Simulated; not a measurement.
A first try at a point defect in a supercell of K₃Ba, space group Pm-3m, using the program through its Python package.

`defect_k3ba.py`:
```python
'''A substitution in a supercell of K3Ba, against the perfect cell.'''

import dft
import numpy as np

FILLING = 'Fermi-Dirac'
SIGMA = 0.1
FUNCTIONAL = 'pbesol'
KMESH = (1, 1, 2)
EXTRA_BANDS = -2

xtal = (
    dft.Lattice.of((6.562897, 0.0, 0.0), (0.0, 6.562897, 0.0), (0.0, 0.0, 6.562897))
    .atom('K', (0.0, 0.5, 0.5))
    .atom('K', (0.5, 0.0, 0.5))
    .atom('K', (0.5, 0.5, 0.0))
    .atom('Ba', (0.0, 0.0, 0.0))
)
host = xtal.supercell(2, 2, 1)
defective = host.substitution('Rb', at=(0.5, 0.5, 0.0), replaces='K')

def settled(structure):
    return (
        structure.calculation()
        .pseudopotentials('paw')
        .occupations(FILLING, width=SIGMA)
        .basis(16 * dft.Ha)
        .functional(FUNCTIONAL)
        .kpoints(*KMESH)
        .scf(extra_bands=EXTRA_BANDS)
        .band_table()
    )


perfect = settled(host).run().report
calculation = (
    settled(defective)
    .relax(force_tolerance=0.02, max_steps=30)
)
out = calculation.run()
report = out.report

n_host, n_defect = len(perfect['lattice']['sites']), len(report['lattice']['sites'])
print(f'perfect cell: {n_host} atoms, F = {perfect["free_energy_ev"]:.4f} eV')
print(f'defect cell:  {n_defect} atoms, F = {report["free_energy_ev"]:.4f} eV')
# chemical potentials are still to be added to this difference
print(f'difference {report["free_energy_ev"] - perfect["free_energy_ev"]:.4f} eV (no chemical potentials)')

for label, run in (('perfect', perfect), ('defect', report)):
    levels, filled = np.array(run['eigenvalues_ev'][0]), np.array(run['occupations'][0])
    top = int(np.argmin(np.abs(levels - run['fermi_energy_ev'])))
    window = slice(max(top - 3, 0), top + 4)
    print(label, 'levels near E_F at the first k-point:', ', '.join(f'{e - run["fermi_energy_ev"]:.2f} ({f:.2f})' for e, f in zip(levels[window], filled[window])))

for site in out.lattice.sites:
    print(f'{site.symbol:2s}', ' '.join(f'{v:8.4f}' for v in site.position_ang))
```

`python defect_k3ba.py` gives:
```text
Traceback (most recent call last):
  File "defect_k3ba.py", line 35, in <module>
    perfect = settled(host).run().report
              ~~~~~~~~~~~~~~~~~^^
  ...
dft.RefusalError: YAML parse error: error: line 22 column 18: invalid u64
  --> <input>:22:18
   |
20 |     kind: paw
21 | scf:
22 |   n_extra_bands: -2
   |                  ^ invalid u64
23 |   occupations:
24 |     method: fermi_dirac
   |
```
(Library frames cut from the traceback.)

Why does it end like this?

The fault: a negative count of extra bands. The correction:

```diff
--- before
+++ after
@@ -9,3 +9,2 @@
 KMESH = (1, 1, 2)
-EXTRA_BANDS = -2
 
@@ -29,3 +28,2 @@
         .kpoints(*KMESH)
-        .scf(extra_bands=EXTRA_BANDS)
         .band_table()
```

After the fix:

`python defect_k3ba.py` gives:
```text
perfect cell: 16 atoms, F = -41641.4941 eV
defect cell:  16 atoms, F = -43342.4235 eV
difference -1700.9294 eV (no chemical potentials)
perfect levels near E_F at the first k-point: -0.57 (1.99), -0.37 (1.95), -0.14 (1.59), -0.14 (1.59), 0.16 (0.34), 0.16 (0.34), 0.45 (0.02)
defect levels near E_F at the first k-point: -0.57 (1.99), -0.36 (1.95), -0.12 (1.53), -0.12 (1.53), 0.14 (0.41), 0.17 (0.32), 0.47 (0.02)
K   -0.0578   3.2814   3.2814
K    3.2814  -0.0578   3.2814
Rb   3.2814   3.2814   0.0000
Ba  -0.0463  -0.0463   0.0000
K   -0.0150   9.8443   3.2814
K    3.2814   6.6207   3.2814
K    3.2814   9.8443   0.0000
Ba  -0.0463   6.6092   0.0000
K    6.6207   3.2814   3.2814
K    9.8443  -0.0150   3.2814
K    9.8443   3.2814   0.0000
Ba   6.6092  -0.0463   0.0000
K    6.5779   9.8443   3.2814
K    9.8443   6.5779   3.2814
K    9.8443   9.8443   0.0000
Ba   6.6092   6.6092   0.0000
```

Notes:
- Absolute energies stand on the zero of these potentials, so only differences at equal settings mean something. A total without «per atom» is that of the cell as typed.
- The computed bands are complete only to about 1.3 eV above the Fermi level.
- For a metal this mesh is far too coarse, so the numbers only illustrate the procedure.
- The difference holds no chemical potentials.
- Errors of mesh and smearing per atom add up over the supercell, so the energy can be off by tenths of an eV.
- Each cell's levels count from its own Fermi level and aren't aligned; one k-point can hide that the defect cell is metallic.
- The structure comes from a database of computed cells and needn't be a stable or known phase.
- Gaps and levels are Kohn-Sham values on a finite set of k-points, without spin-orbit coupling.
- The supercell is small, so the defect meets its images and the energies aren't those of an isolated defect; a partly filled defect level may also lower its energy by spin or distortion. For a charged cell the difference holds no correction, alignment or term for the electrons' reservoir.
- Run time: 38 s on 1 thread of Intel(R) Xeon(R) Platinum 8488C (Sapphire Rapids), on a shared host, peak memory 1.2 GiB.

(Lines on the test bed's own set-up are left out of the output.)
